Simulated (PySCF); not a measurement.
# RbZn: changing the method

Starting from one script, swap the method and compare what comes out for RbZn.

Computed with PySCF 2.14.0. Level: each script names its method and basis.

5 further runs of the same task are left out: 1 for a known fault of the program, 4 that didn't finish.

**1. The system as given**

RbZn: 2 atoms, charge 0, spin multiplicity 2.

Bond lengths: Rb1–Zn2 3.250 Å.

**2. The run that the others are compared with**

input.py

```python
from pyscf import gto, dft

mol = gto.M(
    atom='Rb 0 0 0; Zn 0 0 3.25',
    basis='def2-svp',
    ecp={'Rb': 'def2-svp'},
    charge=0,
    spin=1,
    verbose=4,
)
mf = dft.ROKS(mol, xc='b3lyp')
mf.kernel()
mf.dip_moment()
print('orbital energies (hartree):', mf.mo_energy[..., max(0, mol.nelec[1]-3):mol.nelec[0]+3].round(4))
```

Command:

```console
python input.py
```

What it wrote, cut to the lines that bear on the results:

```text
[lines on the frontier levels of each cycle are left out]
PySCF version 2.14.0

[INPUT] verbose = 4
[INPUT] num. atoms = 2
[INPUT] num. electrons = 39
[INPUT] charge = 0
[INPUT] spin (= nelec alpha-beta = 2S) = 1
[INPUT] symmetry False subgroup None
[INPUT] Mole.unit = angstrom
[INPUT] Symbol           X                Y                Z      unit          X                Y                Z       unit  Magmom
[INPUT]  1 Rb     0.000000000000   0.000000000000   0.000000000000 AA    0.000000000000   0.000000000000   0.000000000000 Bohr   0.0
[INPUT]  2 Zn     0.000000000000   0.000000000000   3.250000000000 AA    0.000000000000   0.000000000000   6.141609904836 Bohr   0.0

nuclear repulsion = 43.9624144456615
number of shells = 21
number of NR pGTOs = 108
number of NR cGTOs = 55
basis = def2-svp
ecp = {'Rb': 'def2-svp'}

******** <class 'pyscf.dft.roks.ROKS'> ********
method = ROKS
initial guess = minao
damping factor = 0
level_shift factor = 0
DIIS = <class 'pyscf.scf.diis.CDIIS'>
diis_start_cycle = 1
diis_space = 8
diis_damp = 0
SCF conv_tol = 1e-09
SCF conv_tol_grad = None
SCF max_cycles = 50
direct_scf = True
direct_scf_tol = 1e-13
num. doubly occ = 19  num. singly occ = 1
XC library pyscf.dft.libxc version 7.0.0
    S. Lehtola, C. Steigemann, M. J.T. Oliveira, and M. A.L. Marques.,  SoftwareX 7, 1–5 (2018)
XC functionals = b3lyp
    P. J. Stephens, F. J. Devlin, C. F. Chabalowski, and M. J. Frisch.,  J. Phys. Chem. 98, 11623 (1994)
radial grids:
    Treutler-Ahlrichs [JCP 102, 346 (1995); DOI:10.1063/1.469408] (M4) radial grids

becke partition: Becke, JCP 88, 2547 (1988); DOI:10.1063/1.454033
pruning grids: <function nwchem_prune>
grids dens level: 3
symmetrized grids: False
atomic radii adjust function: <function treutler_atomic_radii_adjust>
small_rho_cutoff = 0
Set gradient conv threshold to 3.16228e-05
tot grids = 42552
init E= -1800.08382233566
cycle= 1 E= -1803.23561825918  delta_E= -3.15  |g|= 0.326  |ddm|= 2.01
cycle= 2 E= -1803.25711429225  delta_E= -0.0215  |g|= 0.301  |ddm|= 1.54
cycle= 3 E= -1803.27818844591  delta_E= -0.0211  |g|= 0.0688  |ddm|= 0.583
cycle= 4 E= -1803.27890020588  delta_E= -0.000712  |g|= 0.0154  |ddm|= 0.0899
cycle= 5 E= -1803.27893272967  delta_E= -3.25e-05  |g|= 0.00282  |ddm|= 0.0134
cycle= 6 E= -1803.27893434753  delta_E= -1.62e-06  |g|= 0.000101  |ddm|= 0.00842
cycle= 7 E= -1803.27893436722  delta_E= -1.97e-08  |g|= 4.46e-05  |ddm|= 0.00128
cycle= 8 E= -1803.27893436796  delta_E= -7.44e-10  |g|= 9.36e-06  |ddm|= 0.000114
Extra cycle  E= -1803.27893436799  delta_E= -2.32e-11  |g|= 8.7e-06  |ddm|= 6.82e-05
converged SCF energy = -1803.27893436799
Dipole moment(X, Y, Z, Debye):  0.00000,  0.00000,  0.76555
orbital energies (hartree): [-0.4498 -0.4498 -0.2435 -0.0754 -0.0337 -0.0337 -0.0088]
```

Run time: 3.2 s. Hardware: 1 thread, shared host.

In short: E(SCF) = -1803.278934 Eh, 8 cycles, μ = 0.77 D.

The bond length is a typed value, not an optimised one.

**3. Polarisability (UKS)**

Run 1 changes step after the SCF: none → polarizability; SCF type: ROKS → UKS.

input.py

```python
from pyscf import gto, dft
from pyscf.prop.polarizability import uhf as pol

mol = gto.M(
    atom='Rb 0 0 0; Zn 0 0 3.25',
    basis='def2-svp',
    ecp={'Rb': 'def2-svp'},
    charge=0,
    spin=1,
    verbose=4,
)
mf = dft.UKS(mol, xc='b3lyp')
mf.kernel()
print('polarizability (a.u.)')
print(pol.Polarizability(mf).polarizability().round(4))
mf.dip_moment()
print('orbital energies (hartree):', [e[max(0, n-3):n+3].round(4) for e, n in zip(mf.mo_energy, mol.nelec)])
```

Command:

```console
python input.py
```

What it wrote:

```text
[... 20 set-up lines left out, the same as in an earlier log ...]
******** <class 'pyscf.dft.uks.UKS'> ********
method = UKS
[... 12 set-up lines left out, the same as in an earlier log ...]
number electrons alpha = 20  beta = 19
[... 15 set-up lines left out, the same as in an earlier log ...]
init E= -1800.08382233566
[... the frontier-level lines of each cycle are left out ...]

cycle= 1 E= -1803.23561825917  delta_E= -3.15  |g|= 0.237  |ddm|= 2.01
cycle= 2 E= -1803.25952427794  delta_E= -0.0239  |g|= 0.211  |ddm|= 1.35
cycle= 3 E= -1803.27829167077  delta_E= -0.0188  |g|= 0.0493  |ddm|= 0.386
cycle= 4 E= -1803.27899002029  delta_E= -0.000698  |g|= 0.0116  |ddm|= 0.0688
cycle= 5 E= -1803.27902555114  delta_E= -3.55e-05  |g|= 0.0019  |ddm|= 0.02
cycle= 6 E= -1803.27902751072  delta_E= -1.96e-06  |g|= 0.000249  |ddm|= 0.00751
cycle= 7 E= -1803.27902766309  delta_E= -1.52e-07  |g|= 9.82e-05  |ddm|= 0.00303
cycle= 8 E= -1803.27902768461  delta_E= -2.15e-08  |g|= 2.3e-05  |ddm|= 0.000614
cycle= 9 E= -1803.27902768651  delta_E= -1.9e-09  |g|= 7.12e-06  |ddm|= 0.00021
cycle= 10 E= -1803.27902768665  delta_E= -1.35e-10  |g|= 1.63e-06  |ddm|= 0.000115
Extra cycle  E= -1803.27902768665  delta_E= -3.18e-12  |g|= 9.5e-07  |ddm|= 1.55e-05
converged SCF energy = -1803.27902768665  <S^2> = 0.75087613  2S+1 = 2.0008759
polarizability (a.u.)
Isotropic polarizability 303.553473861
Polarizability anisotropy 47.9469872924
[[287.5711  -0.      -0.    ]
 [ -0.     287.5711   0.    ]
 [ -0.       0.     335.5181]]
Dipole moment(X, Y, Z, Debye):  0.00000,  0.00000,  0.74369
orbital energies (hartree): [array([-0.4497, -0.2458, -0.0967, -0.0359, -0.0359, -0.0147]), array([-0.4496, -0.4496, -0.2409, -0.0541, -0.0317, -0.0317])]
```

Wall time 9.8 s (1 thread, shared host).

Result: E(SCF) = -1803.279028 Eh (-0.0025 eV from the base), 10 cycles, ⟨S²⟩ = 0.751, μ = 0.74 D, α(xx, yy, zz) = 287.6, 287.6, 335.5 bohr³.

**4. UKS**

Run 2 changes SCF type: ROKS → UKS.

input.py

```python
from pyscf import gto, dft

mol = gto.M(
    atom='Rb 0 0 0; Zn 0 0 3.25',
    basis='def2-svp',
    ecp={'Rb': 'def2-svp'},
    charge=0,
    spin=1,
    verbose=4,
)
mf = dft.UKS(mol, xc='b3lyp')
mf.kernel()
mf.dip_moment()
print('orbital energies (hartree):', [e[max(0, n-3):n+3].round(4) for e, n in zip(mf.mo_energy, mol.nelec)])
```

Command:

```console
python input.py
```

What it wrote:

```text
[... 50 set-up lines left out, the same as in an earlier log ...]
init E= -1800.08382233566
[... the frontier-level lines of each cycle are left out ...]

cycle= 1 E= -1803.23561825917  delta_E= -3.15  |g|= 0.237  |ddm|= 2.01
cycle= 2 E= -1803.25952427794  delta_E= -0.0239  |g|= 0.211  |ddm|= 1.35
cycle= 3 E= -1803.27829167077  delta_E= -0.0188  |g|= 0.0493  |ddm|= 0.386
cycle= 4 E= -1803.27899002029  delta_E= -0.000698  |g|= 0.0116  |ddm|= 0.0688
cycle= 5 E= -1803.27902555114  delta_E= -3.55e-05  |g|= 0.0019  |ddm|= 0.02
cycle= 6 E= -1803.27902751072  delta_E= -1.96e-06  |g|= 0.000249  |ddm|= 0.00751
cycle= 7 E= -1803.27902766309  delta_E= -1.52e-07  |g|= 9.82e-05  |ddm|= 0.00303
cycle= 8 E= -1803.27902768461  delta_E= -2.15e-08  |g|= 2.3e-05  |ddm|= 0.000614
cycle= 9 E= -1803.27902768651  delta_E= -1.9e-09  |g|= 7.12e-06  |ddm|= 0.00021
cycle= 10 E= -1803.27902768665  delta_E= -1.35e-10  |g|= 1.63e-06  |ddm|= 0.000115
Extra cycle  E= -1803.27902768665  delta_E= -3.18e-12  |g|= 9.5e-07  |ddm|= 1.55e-05
converged SCF energy = -1803.27902768665  <S^2> = 0.75087613  2S+1 = 2.0008759
Dipole moment(X, Y, Z, Debye):  0.00000,  0.00000,  0.74369
orbital energies (hartree): [array([-0.4497, -0.2458, -0.0967, -0.0359, -0.0359, -0.0147]), array([-0.4496, -0.4496, -0.2409, -0.0541, -0.0317, -0.0317])]
```

Run time: 3.6 s. Hardware: 1 thread, shared host.

Result: E(SCF) = -1803.279028 Eh (-0.0025 eV from the base), 10 cycles, ⟨S²⟩ = 0.751, μ = 0.74 D.

**5. MP2 (UHF)**

Run 3 changes step after the SCF: none → mp2; SCF type: ROKS → UHF; functional: b3lyp → none (Hartree–Fock); frozen orbitals: none → 5.

input.py

```python
from pyscf import gto, scf, mp

mol = gto.M(
    atom='Rb 0 0 0; Zn 0 0 3.25',
    basis='def2-svp',
    ecp={'Rb': 'def2-svp'},
    charge=0,
    spin=1,
    verbose=4,
)
mf = scf.UHF(mol)
mf.kernel()
mp.MP2(mf, frozen=5).kernel()
mf.dip_moment()
print('orbital energies (hartree):', [e[max(0, n-3):n+3].round(4) for e, n in zip(mf.mo_energy, mol.nelec)])
```

Command:

```console
python input.py
```

What it wrote:

```text
[... 20 set-up lines left out, the same as in an earlier log ...]
******** <class 'pyscf.scf.uhf.UHF'> ********
method = UHF
[... 14 set-up lines left out, the same as in an earlier log ...]
init E= -1798.04739406076
[... the frontier-level lines of each cycle are left out ...]

cycle= 1 E= -1801.33357341212  delta_E= -3.29  |g|= 0.245  |ddm|= 1.31
cycle= 2 E= -1801.3480901534  delta_E= -0.0145  |g|= 0.0368  |ddm|= 0.409
cycle= 3 E= -1801.34867145533  delta_E= -0.000581  |g|= 0.0176  |ddm|= 0.0809
cycle= 4 E= -1801.34881390034  delta_E= -0.000142  |g|= 0.00523  |ddm|= 0.0318
cycle= 5 E= -1801.34886310295  delta_E= -4.92e-05  |g|= 0.00255  |ddm|= 0.0201
cycle= 6 E= -1801.34890037036  delta_E= -3.73e-05  |g|= 0.00161  |ddm|= 0.0216
cycle= 7 E= -1801.34892295882  delta_E= -2.26e-05  |g|= 0.00101  |ddm|= 0.0181
cycle= 8 E= -1801.34893601424  delta_E= -1.31e-05  |g|= 0.000453  |ddm|= 0.021
cycle= 9 E= -1801.34893860536  delta_E= -2.59e-06  |g|= 0.000181  |ddm|= 0.0107
cycle= 10 E= -1801.34893902822  delta_E= -4.23e-07  |g|= 5.78e-05  |ddm|= 0.00459
cycle= 11 E= -1801.34893906259  delta_E= -3.44e-08  |g|= 2.06e-05  |ddm|= 0.00127
cycle= 12 E= -1801.34893906628  delta_E= -3.69e-09  |g|= 4.94e-06  |ddm|= 0.000576
cycle= 13 E= -1801.34893906647  delta_E= -1.91e-10  |g|= 1.1e-06  |ddm|= 0.000179
Extra cycle  E= -1801.34893906648  delta_E= -8.64e-12  |g|= 6.11e-07  |ddm|= 2.25e-05
converged SCF energy = -1801.34893906648  <S^2> = 0.76094724  2S+1 = 2.0109174

******** <class 'pyscf.mp.ump2.UMP2'> ********
nocc = (np.int64(15), np.int64(14)), nmo = (50, 50)
frozen orbitals 5
E(UMP2) = -1801.76129885269  E_corr = -0.412359786212936
E(SCS-UMP2) = -1801.72055943693  E_corr = -0.371620370446459
E_corr(same-spin) = -0.142166968856612
E_corr(oppo-spin) = -0.270192817356324
Dipole moment(X, Y, Z, Debye): -0.00000,  0.00000,  2.84999
orbital energies (hartree): [array([-0.7879, -0.3184, -0.1312,  0.0137,  0.0137,  0.0377]), array([-0.7896, -0.7876, -0.3122,  0.02  ,  0.0298,  0.0298])]
```

Run time: 1.3 s. Hardware: 1 thread, shared host.

This run: E(SCF) = -1801.348939 Eh, 13 cycles, E(MP2) − E(SCF) = -0.41236 Eh, ⟨S²⟩ = 0.761, μ = 2.85 D (of the SCF density).

**6. Revpbe**

Run 4 changes functional: b3lyp → revpbe.

Edit input.py of step 2 so:

```diff
@@ -10,3 +10,3 @@
 )
-mf = dft.ROKS(mol, xc='b3lyp')
+mf = dft.ROKS(mol, xc='revpbe')
 mf.kernel()
```

Command:

```console
python input.py
```

What it wrote, cut to the lines that bear on the results:

```text
[lines on the frontier levels of each cycle are left out]
[... 37 set-up lines left out, the same as in an earlier log ...]
XC functionals = revpbe
    Y. Zhang and W. Yang.,  Phys. Rev. Lett. 80, 890 (1998)
    J. P. Perdew, K. Burke, and M. Ernzerhof.,  Phys. Rev. Lett. 77, 3865 (1996)
    J. P. Perdew, K. Burke, and M. Ernzerhof.,  Phys. Rev. Lett. 78, 1396 (1997)
[... 11 set-up lines left out, the same as in an earlier log ...]
init E= -1799.94032589409
cycle= 1 E= -1803.04642097673  delta_E= -3.11  |g|= 0.407  |ddm|= 2.12
cycle= 2 E= -1803.05294665274  delta_E= -0.00653  |g|= 0.49  |ddm|= 1.99
cycle= 3 E= -1803.10886352954  delta_E= -0.0559  |g|= 0.0924  |ddm|= 0.903
cycle= 4 E= -1803.11050221592  delta_E= -0.00164  |g|= 0.0216  |ddm|= 0.144
cycle= 5 E= -1803.11057330575  delta_E= -7.11e-05  |g|= 0.00462  |ddm|= 0.0255
cycle= 6 E= -1803.11058019645  delta_E= -6.89e-06  |g|= 0.000552  |ddm|= 0.0185
cycle= 7 E= -1803.11058037982  delta_E= -1.83e-07  |g|= 0.000199  |ddm|= 0.00312
cycle= 8 E= -1803.11058042025  delta_E= -4.04e-08  |g|= 4.87e-05  |ddm|= 0.00144
cycle= 9 E= -1803.11058042297  delta_E= -2.71e-09  |g|= 9.71e-06  |ddm|= 0.000285
cycle= 10 E= -1803.1105804232  delta_E= -2.33e-10  |g|= 9.65e-07  |ddm|= 0.000141
Extra cycle  E= -1803.11058042321  delta_E= -5.68e-12  |g|= 5.75e-07  |ddm|= 2.39e-05
converged SCF energy = -1803.11058042321
Dipole moment(X, Y, Z, Debye): -0.00000, -0.00000,  0.87672
orbital energies (hartree): [-0.3541 -0.3541 -0.2133 -0.0728 -0.0445 -0.0445 -0.0166]
```

It took 3.4 s on 1 thread, shared host.

This run: E(SCF) = -1803.110580 Eh, 10 cycles, μ = 0.88 D.

**7. Bhandhlyp**

Run 5 changes functional: b3lyp → bhandhlyp.

Edit input.py of step 2 so:

```diff
@@ -10,3 +10,3 @@
 )
-mf = dft.ROKS(mol, xc='b3lyp')
+mf = dft.ROKS(mol, xc='bhandhlyp')
 mf.kernel()
```

Command:

```console
python input.py
```

What it wrote, cut to the lines that bear on the results:

```text
[lines on the frontier levels of each cycle are left out]
[... 37 set-up lines left out, the same as in an earlier log ...]
XC functionals = bhandhlyp
    A. D. Becke.,  J. Chem. Phys. 98, 1372 (1993)
    Defined through Gaussian implementation.
[... 11 set-up lines left out, the same as in an earlier log ...]
init E= -1799.8992748896
cycle= 1 E= -1803.10801416424  delta_E= -3.21  |g|= 0.273  |ddm|= 1.75
cycle= 2 E= -1803.13027404948  delta_E= -0.0223  |g|= 0.117  |ddm|= 1.03
cycle= 3 E= -1803.13370154403  delta_E= -0.00343  |g|= 0.0316  |ddm|= 0.306
cycle= 4 E= -1803.13379589109  delta_E= -9.43e-05  |g|= 0.0141  |ddm|= 0.0265
cycle= 5 E= -1803.13382105472  delta_E= -2.52e-05  |g|= 0.00148  |ddm|= 0.00953
cycle= 6 E= -1803.13382161024  delta_E= -5.56e-07  |g|= 0.000152  |ddm|= 0.00298
cycle= 7 E= -1803.13382167469  delta_E= -6.44e-08  |g|= 5.85e-05  |ddm|= 0.00201
cycle= 8 E= -1803.13382167694  delta_E= -2.25e-09  |g|= 6.84e-06  |ddm|= 0.000193
cycle= 9 E= -1803.13382167706  delta_E= -1.17e-10  |g|= 1.8e-06  |ddm|= 7.73e-05
Extra cycle  E= -1803.13382167706  delta_E= -4.55e-12  |g|= 6.73e-07  |ddm|= 8.32e-06
converged SCF energy = -1803.13382167706
Dipole moment(X, Y, Z, Debye): -0.00000,  0.00000,  1.17109
orbital energies (hartree): [-0.5826 -0.5826 -0.2753 -0.0696 -0.0126 -0.0126  0.0115]
```

Run time: 3.3 s. Hardware: 1 thread, shared host.

This run: E(SCF) = -1803.133822 Eh, 9 cycles, μ = 1.17 D.

**8. MP2 (UHF)**

Run 6 changes step after the SCF: none → mp2; SCF type: ROKS → UHF; functional: b3lyp → none (Hartree–Fock).

input.py

```python
from pyscf import gto, scf, mp

mol = gto.M(
    atom='Rb 0 0 0; Zn 0 0 3.25',
    basis='def2-svp',
    ecp={'Rb': 'def2-svp'},
    charge=0,
    spin=1,
    verbose=4,
)
mf = scf.UHF(mol)
mf.kernel()
mp.MP2(mf).kernel()
mf.dip_moment()
print('orbital energies (hartree):', [e[max(0, n-3):n+3].round(4) for e, n in zip(mf.mo_energy, mol.nelec)])
```

Command:

```console
python input.py
```

What it wrote:

```text
[... 36 set-up lines left out, the same as in an earlier log ...]
init E= -1798.04739406076
[... the frontier-level lines of each cycle are left out ...]

cycle= 1 E= -1801.33357341212  delta_E= -3.29  |g|= 0.245  |ddm|= 1.31
cycle= 2 E= -1801.3480901534  delta_E= -0.0145  |g|= 0.0368  |ddm|= 0.409
cycle= 3 E= -1801.34867145533  delta_E= -0.000581  |g|= 0.0176  |ddm|= 0.0809
cycle= 4 E= -1801.34881390034  delta_E= -0.000142  |g|= 0.00523  |ddm|= 0.0318
cycle= 5 E= -1801.34886310295  delta_E= -4.92e-05  |g|= 0.00255  |ddm|= 0.0201
cycle= 6 E= -1801.34890037036  delta_E= -3.73e-05  |g|= 0.00161  |ddm|= 0.0216
cycle= 7 E= -1801.34892295882  delta_E= -2.26e-05  |g|= 0.00101  |ddm|= 0.0181
cycle= 8 E= -1801.34893601424  delta_E= -1.31e-05  |g|= 0.000453  |ddm|= 0.021
cycle= 9 E= -1801.34893860536  delta_E= -2.59e-06  |g|= 0.000181  |ddm|= 0.0107
cycle= 10 E= -1801.34893902822  delta_E= -4.23e-07  |g|= 5.78e-05  |ddm|= 0.00459
cycle= 11 E= -1801.34893906259  delta_E= -3.44e-08  |g|= 2.06e-05  |ddm|= 0.00127
cycle= 12 E= -1801.34893906628  delta_E= -3.69e-09  |g|= 4.94e-06  |ddm|= 0.000576
cycle= 13 E= -1801.34893906647  delta_E= -1.91e-10  |g|= 1.1e-06  |ddm|= 0.000179
Extra cycle  E= -1801.34893906648  delta_E= -8.64e-12  |g|= 6.11e-07  |ddm|= 2.25e-05
converged SCF energy = -1801.34893906648  <S^2> = 0.76094724  2S+1 = 2.0109174

******** <class 'pyscf.mp.ump2.UMP2'> ********
nocc = (np.int64(20), np.int64(19)), nmo = (55, 55)
E(UMP2) = -1801.76506586473  E_corr = -0.416126798253681
E(SCS-UMP2) = -1801.72378152006  E_corr = -0.374842453580891
E_corr(same-spin) = -0.143665043450223
E_corr(oppo-spin) = -0.272461754803458
Dipole moment(X, Y, Z, Debye): -0.00000,  0.00000,  2.84999
orbital energies (hartree): [array([-0.7879, -0.3184, -0.1312,  0.0137,  0.0137,  0.0377]), array([-0.7896, -0.7876, -0.3122,  0.02  ,  0.0298,  0.0298])]
```

Run time: 1.4 s. Hardware: 1 thread, shared host.

Result: E(SCF) = -1801.348939 Eh, 13 cycles, E(MP2) − E(SCF) = -0.41613 Eh, ⟨S²⟩ = 0.761, μ = 2.85 D (of the SCF density).

**9. Comparison**

```csv
run,E(SCF) (hartree),from base (eV),cycles,"gap, α spin (eV)",SCF dipole (D),after the SCF
base,-1803.278934,0,8,n/a,0.77,n/a
polarisability (UKS),-1803.279028,-0.0025,10,1.65,0.74,n/a
UKS,-1803.279028,-0.0025,10,1.65,0.74,n/a
MP2 (UHF),-1801.348939,not comparable,13,3.94,2.85,"MP2 correlation -11.221 eV, core frozen"
revpbe,-1803.110580,not comparable,10,n/a,0.88,n/a
bhandhlyp,-1803.133822,not comparable,9,n/a,1.17,n/a
MP2 (UHF),-1801.348939,not comparable,13,3.94,2.85,MP2 correlation -11.323 eV
```

Wall time on 1 thread, shared host, start-up included: base 3.2 s; polarisability (UKS) 9.8 s; UKS 3.6 s; MP2 (UHF) 1.3 s; revpbe 3.4 s; bhandhlyp 3.3 s; MP2 (UHF) 1.4 s.

**Reading.** A lower total energy from another functional means nothing by itself. The dearest run is “polarisability (UKS)”, at 9.8 s against 3.2 s.
